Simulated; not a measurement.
# CH4F2OSi: a spread of methods and bases, part 2 of 2

Gaussian basis; the settings change from run to run. The steps go on from the part before.

## Step 7: r2SCAN50/def2-SVPD

This run has charge +1, multiplicity 2, a point charge of -1.00 e beside it, D3(BJ) dispersion, high accuracy.

in.yaml reads:

```yaml
crystal:
  periodic: [false, false, false]
  atoms:
    - {symbol: O, position_ang: [-0.619092, 1.144103, 1.281076]}
    - {symbol: Si, position_ang: [0.573375, 0.323362, 0.539980]}
    - {symbol: F, position_ang: [1.564966, 1.315812, -0.219927]}
    - {symbol: C, position_ang: [-0.172550, -0.833004, -0.747933]}
    - {symbol: F, position_ang: [-1.218284, -0.160806, -1.388337]}
    - {symbol: H, position_ang: [-1.358133, 1.427341, 0.737932]}
    - {symbol: H, position_ang: [1.354973, -0.383739, 1.572979]}
    - {symbol: H, position_ang: [-0.586088, -1.734937, -0.283868]}
    - {symbol: H, position_ang: [0.549434, -1.144432, -1.509003]}
basis:
  gaussian: {orbitals: def2-SVPD, point_charges: [{charge: -1.00, position_ang: [6.179, -0.570, -0.842]}]}
total_charge: 1
magnetization: {spin_polarized: true, initial_magnetization: 1}
hamiltonian: {xc: {name: r2SCAN50}, dispersion: d3bj}
accuracy: high
output: {forces: true}
```

Started as:

```bash
> dft run in.yaml --threads 4 --pin off --events-out ev --progress --plain --max-ram 10444MiB
```

The log of the run:

```text
Warning: the engine holds no damping parameters fitted to this dispersion correction and functional, so the run takes those fitted to r2scan50 beside the three-body term, which d3bj leaves out (hamiltonian.dispersion, under Limitations)
Functional definition: r2SCAN50
  name "r2SCAN50"
  cite "Bursch, Neugebauer, Ehlert & Grimme, J. Chem. Phys. 156, 134105 (2022) doi:10.1063/5.0086040"
  cite "Furness, Kaplan, Ning, Perdew & Sun, J. Phys. Chem. Lett. 11, 8208 (2020) doi:10.1021/acs.jpclett.0c02405"
  cite "Furness, Kaplan, Ning, Perdew & Sun, J. Phys. Chem. Lett. 11, 9248 (2020) doi:10.1021/acs.jpclett.0c03077"
  parent r2scan
  parameter a = 0.5
  parameter k0 = 0.174
  parameter k1 = 0.065
  parameter a1 = 4.9479
  exchange = (1 - a)*r2scan_x(k0 = k0, k1 = k1, a1 = a1) + a*exact_x
  correlation = r2scan_c
2889 factors; integrals over basis functions are off by at most 3.5e-9 eV
mean field evaluation 1: about -16427.5260 eV, gradient 5.5e1 eV
mean field evaluation 2: about -16417.0531 eV, gradient 7.5e1 eV
mean field evaluation 4: about -16438.2460 eV, gradient 3.6e0 eV
mean field evaluation 8: about -16438.3642 eV, gradient 3.5e-1 eV
mean field evaluation 16: about -16438.3698 eV, gradient 4.3e-3 eV
mean field evaluation 32: about -16438.3698 eV, gradient 2.7e-6 eV
mean field -16438.36980940 eV, -604.0989481681 hartree, gradient 5.5e-8 eV, S^2 0.764144; 0 other end points of the search recorded, 0 dependent functions left out
the calculation of the forces begins
reference -16438.36981291 eV, -604.0989482973 hartree; 25, 24 occupied and 120, 121 virtual orbitals, 2889 factors
Total energy: -16438.42284157 eV, -604.1008970645 hartree
Atom 0 at    -0.619092     1.144103     1.281076 Å, force    -0.062269    -1.163846    -1.358470 eV/Å
Atom 1 at     0.573375     0.323362     0.539980 Å, force     1.878113     4.181941     2.354367 eV/Å
Atom 2 at     1.564966     1.315812    -0.219927 Å, force    -0.802483    -0.881309    -0.036487 eV/Å
Atom 3 at    -0.172550    -0.833004    -0.747933 Å, force    -4.283801    -1.833315    -4.358948 eV/Å
Atom 4 at    -1.218284    -0.160806    -1.388337 Å, force     2.733469    -1.105346     1.939380 eV/Å
Atom 5 at    -1.358133     1.427341     0.737932 Å, force    -0.038158     0.433826     0.505329 eV/Å
Atom 6 at     1.354973    -0.383739     1.572979 Å, force     0.106613    -0.841371    -0.138028 eV/Å
Atom 7 at    -0.586088    -1.734937    -0.283868 Å, force    -0.057801     0.405182     0.870909 eV/Å
Atom 8 at     0.549434    -1.144432    -1.509003 Å, force     0.906476     0.819169     0.156832 eV/Å
Dipole moment:     0.074106    -0.934267    -0.019584 e Å
```

Run time: 21 s. Hardware: 4 threads of Intel Xeon at 2.80GHz, shared host; peak memory 1.1 GiB.

Largest force 6.381 eV/Å, ⟨S²⟩ 0.764.

## Step 8: RPBE/def2-mTZVPP

This run has relativity set to none.

in.yaml: that of step 7 with these lines changed.

```diff
@@ -13,7 +13,4 @@
 basis:
-  gaussian: {orbitals: def2-SVPD, point_charges: [{charge: -1.00, position_ang: [6.179, -0.570, -0.842]}]}
-total_charge: 1
-magnetization: {spin_polarized: true, initial_magnetization: 1}
-hamiltonian: {xc: {name: r2SCAN50}, dispersion: d3bj}
-accuracy: high
+  gaussian: {orbitals: def2-mTZVPP}
+hamiltonian: {xc: {name: RPBE}, pseudopotentials: {relativity: none}}
 output: {forces: true}
```

The command is unchanged.

The log of the run:

```text
Functional definition: RPBE
  name "RPBE"
  cite "Hammer, Hansen & Nørskov, Phys. Rev. B 59, 7413 (1999) doi:10.1103/PhysRevB.59.7413"
  cite "Perdew, Burke & Ernzerhof, Phys. Rev. Lett. 77, 3865 (1996) doi:10.1103/PhysRevLett.77.3865"
  parameter kappa = 0.804
  parameter beta = 0.06672455060314922
  exchange = rpbe_x(kappa = kappa, mu = beta*pi^2/3)
  correlation = pbe_c(beta = beta)
1115 factors; their error is unknown
mean field evaluation 1: about -16456.1416 eV, gradient 7.5e1 eV
mean field evaluation 2: about -16430.5150 eV, gradient 1.4e2 eV
mean field evaluation 4: about -16465.2370 eV, gradient 8.4e0 eV
mean field evaluation 8: about -16465.3694 eV, gradient 1.9e-1 eV
mean field evaluation 16: about -16465.3499 eV, gradient 2.3e-4 eV
mean field -16465.34987768 eV, -605.0904473898 hartree, gradient 5.8e-5 eV, S^2 0.000000; 0 other end points of the search recorded, 0 dependent functions left out
the calculation of the forces begins
reference -16465.34991126 eV, -605.0904486238 hartree; 25, 25 occupied and 113, 113 virtual orbitals, 1115 factors
Total energy: -16465.34991126 eV, -605.0904486238 hartree
Atom 0 at    -0.619092     1.144103     1.281076 Å, force    -0.330863     0.375949     0.868148 eV/Å
Atom 1 at     0.573375     0.323362     0.539980 Å, force     0.153823    -0.846069     0.218074 eV/Å
Atom 2 at     1.564966     1.315812    -0.219927 Å, force     0.782087     0.752492    -0.556964 eV/Å
Atom 3 at    -0.172550    -0.833004    -0.747933 Å, force     0.437185    -0.421417     0.220254 eV/Å
Atom 4 at    -1.218284    -0.160806    -1.388337 Å, force    -0.802530     0.482592    -0.529159 eV/Å
Atom 5 at    -1.358133     1.427341     0.737932 Å, force    -0.462061     0.175637    -0.305437 eV/Å
Atom 6 at     1.354973    -0.383739     1.572979 Å, force     0.100998    -0.093074     0.181387 eV/Å
Atom 7 at    -0.586088    -1.734937    -0.283868 Å, force    -0.105570    -0.303430     0.132512 eV/Å
Atom 8 at     0.549434    -1.144432    -1.509003 Å, force     0.226931    -0.122680    -0.228814 eV/Å
Dipole moment:    -0.071723    -0.317854     0.008857 e Å
```

Wall time 1.5 s (4 threads of Intel Xeon at 2.80GHz, shared host).

Largest force 1.220 eV/Å, dipole 1.57 D.

## Step 9: revPBE/def2-mTZVPP

in.yaml: that of step 8 with these lines changed.

```diff
@@ -14,3 +14,2 @@
   gaussian: {orbitals: def2-mTZVPP}
-hamiltonian: {xc: {name: RPBE}, pseudopotentials: {relativity: none}}
-output: {forces: true}
+hamiltonian: {xc: {name: revPBE}}
```

The command is unchanged.

The log of the run:

```text
Functional definition: revPBE
  name "revPBE"
  cite "Zhang & Yang, Phys. Rev. Lett. 80, 890 (1998) doi:10.1103/PhysRevLett.80.890"
  cite "Perdew, Burke & Ernzerhof, Phys. Rev. Lett. 77, 3865 (1996) doi:10.1103/PhysRevLett.77.3865"
  parameter kappa = 1.245
  parameter beta = 0.06672455060314922
  exchange = pbe_x(kappa = kappa, mu = beta*pi^2/3)
  correlation = pbe_c(beta = beta)
1115 factors; their error is unknown
mean field evaluation 1: about -16453.1952 eV, gradient 7.5e1 eV
mean field evaluation 2: about -16427.9336 eV, gradient 1.4e2 eV
mean field evaluation 4: about -16462.3254 eV, gradient 8.4e0 eV
mean field evaluation 8: about -16462.4560 eV, gradient 1.9e-1 eV
mean field evaluation 16: about -16462.4365 eV, gradient 2.4e-4 eV
mean field -16462.43650388 eV, -604.9833828774 hartree, gradient 5.7e-5 eV, S^2 0.000000; 0 other end points of the search recorded, 0 dependent functions left out
reference -16462.43654527 eV, -604.9833843986 hartree; 25, 25 occupied and 113, 113 virtual orbitals, 1115 factors
Total energy: -16462.43654527 eV, -604.9833843986 hartree
```

Wall time 1.2 s (4 threads of Intel Xeon at 2.80GHz, shared host).

## Step 10: r2SCANh/aug-cc-pVTZ

Set apart from the defaults: charge +1, multiplicity 2, atoms shaken by 0.08 Å.

in.yaml reads:

```yaml
crystal:
  periodic: [false, false, false]
  atoms:
    - {symbol: O, position_ang: [-0.746167, 1.191242, 1.241155]}
    - {symbol: Si, position_ang: [0.605938, 0.473981, 0.678237]}
    - {symbol: F, position_ang: [1.498569, 1.416480, -0.244704]}
    - {symbol: C, position_ang: [-0.228929, -0.674898, -0.677114]}
    - {symbol: F, position_ang: [-1.348487, -0.156905, -1.433351]}
    - {symbol: H, position_ang: [-1.155511, 1.359760, 0.689840]}
    - {symbol: H, position_ang: [1.281680, -0.314436, 1.615324]}
    - {symbol: H, position_ang: [-0.558145, -1.758539, -0.242148]}
    - {symbol: H, position_ang: [0.499477, -1.144249, -1.502811]}
basis:
  gaussian: {orbitals: aug-cc-pVTZ}
total_charge: 1
magnetization: {spin_polarized: true, initial_magnetization: 1}
hamiltonian: {xc: {name: r2SCANh}}
```

Same command.

The log of the run:

```text
Functional definition: r2SCANh
  name "r2SCANh"
  cite "Bursch, Neugebauer, Ehlert & Grimme, J. Chem. Phys. 156, 134105 (2022) doi:10.1063/5.0086040"
  cite "Furness, Kaplan, Ning, Perdew & Sun, J. Phys. Chem. Lett. 11, 8208 (2020) doi:10.1021/acs.jpclett.0c02405"
  cite "Furness, Kaplan, Ning, Perdew & Sun, J. Phys. Chem. Lett. 11, 9248 (2020) doi:10.1021/acs.jpclett.0c03077"
  parent r2scan
  parameter a = 0.1
  parameter k0 = 0.174
  parameter k1 = 0.065
  parameter a1 = 4.9479
  exchange = (1 - a)*r2scan_x(k0 = k0, k1 = k1, a1 = a1) + a*exact_x
  correlation = r2scan_c
1418 factors; their error is unknown
mean field evaluation 1: about -16429.9704 eV, gradient 7.4e1 eV
mean field evaluation 2: about -16378.1817 eV, gradient 1.3e2 eV
mean field evaluation 4: about -16444.9107 eV, gradient 2.4e1 eV
mean field evaluation 8: about -16447.1898 eV, gradient 6.0e-1 eV
mean field evaluation 16: about -16447.1849 eV, gradient 2.3e-3 eV
mean field evaluation 32: about -16447.0238 eV, gradient 1.2e0 eV
mean field -16447.18485143 eV, -604.4228949877 hartree, gradient 3.7e-5 eV, S^2 0.755016; 3 other end points of the search recorded, 0 dependent functions left out
reference -16447.18486927 eV, -604.4228956433 hartree; 25, 24 occupied and 301, 302 virtual orbitals, 1418 factors
Total energy: -16447.18486927 eV, -604.4228956433 hartree
```

Wall time 26 s (4 threads of Intel Xeon at 2.80GHz, shared host); peak memory 1.4 GiB.

⟨S²⟩ 0.755.

## Step 11: The runs in one table

```tsv
level	charge	multiplicity	geometry	functions	energy (eV)	time
RPA/STO-3G	0	1	relaxed	33	-16203.918	0.2 s
BLYP/def2-TZVP	-1	2	relaxed	185	-16464.573	3.8 s
wB97/6-31++G**	0	1	relaxed	123	-16461.867	3.5 s
CCSD/def2-TZVP	0	1	relaxed	185	-16461.456	14 s
rPW86-PBE/def2-SVP	0	1	relaxed	94	-16476.445	6 s
r2SCAN50/def2-SVPD	1	2	relaxed, point charge	145	-16438.423	21 s
RPBE/def2-mTZVPP	0	1	relaxed	138	-16465.350	1.5 s
revPBE/def2-mTZVPP	0	1	relaxed	138	-16462.437	1.2 s
r2SCANh/aug-cc-pVTZ	1	2	shaken	326	-16447.185	26 s
```

## Step 12: What came out

This closing draws on all 2 parts.

| quantity | value |
| --- | --- |
| runs | 9 |
| quickest | RPA/STO-3G, 0.2 s |
| slowest | r2SCANh/aug-cc-pVTZ, 26 s |
| spread of total energies, same state and geometry | 272.5 eV |
| dipole, same state and geometry | 1.45 to 1.95 D |

What this shows: r2SCANh/aug-cc-pVTZ took 130 times as long as RPA/STO-3G. The jobs differ in tasks and options as well as level. Total energies at one charge and spin differ by 273 eV between levels, so only differences within one level mean anything. Some of these runs are scalar-relativistic and others not, which shifts the totals of all-electron atoms past neon by several eV an atom and more; core potentials, where a basis has them, take the core out of the total altogether. At the PBE0-D4/def2-TZVP geometry and in the same state, the sound runs without point charges leave forces up to 1.72 eV/Å (rPW86-PBE/def2-SVP). At that geometry and state the dipole changes by 35 % between the lowest and highest value.
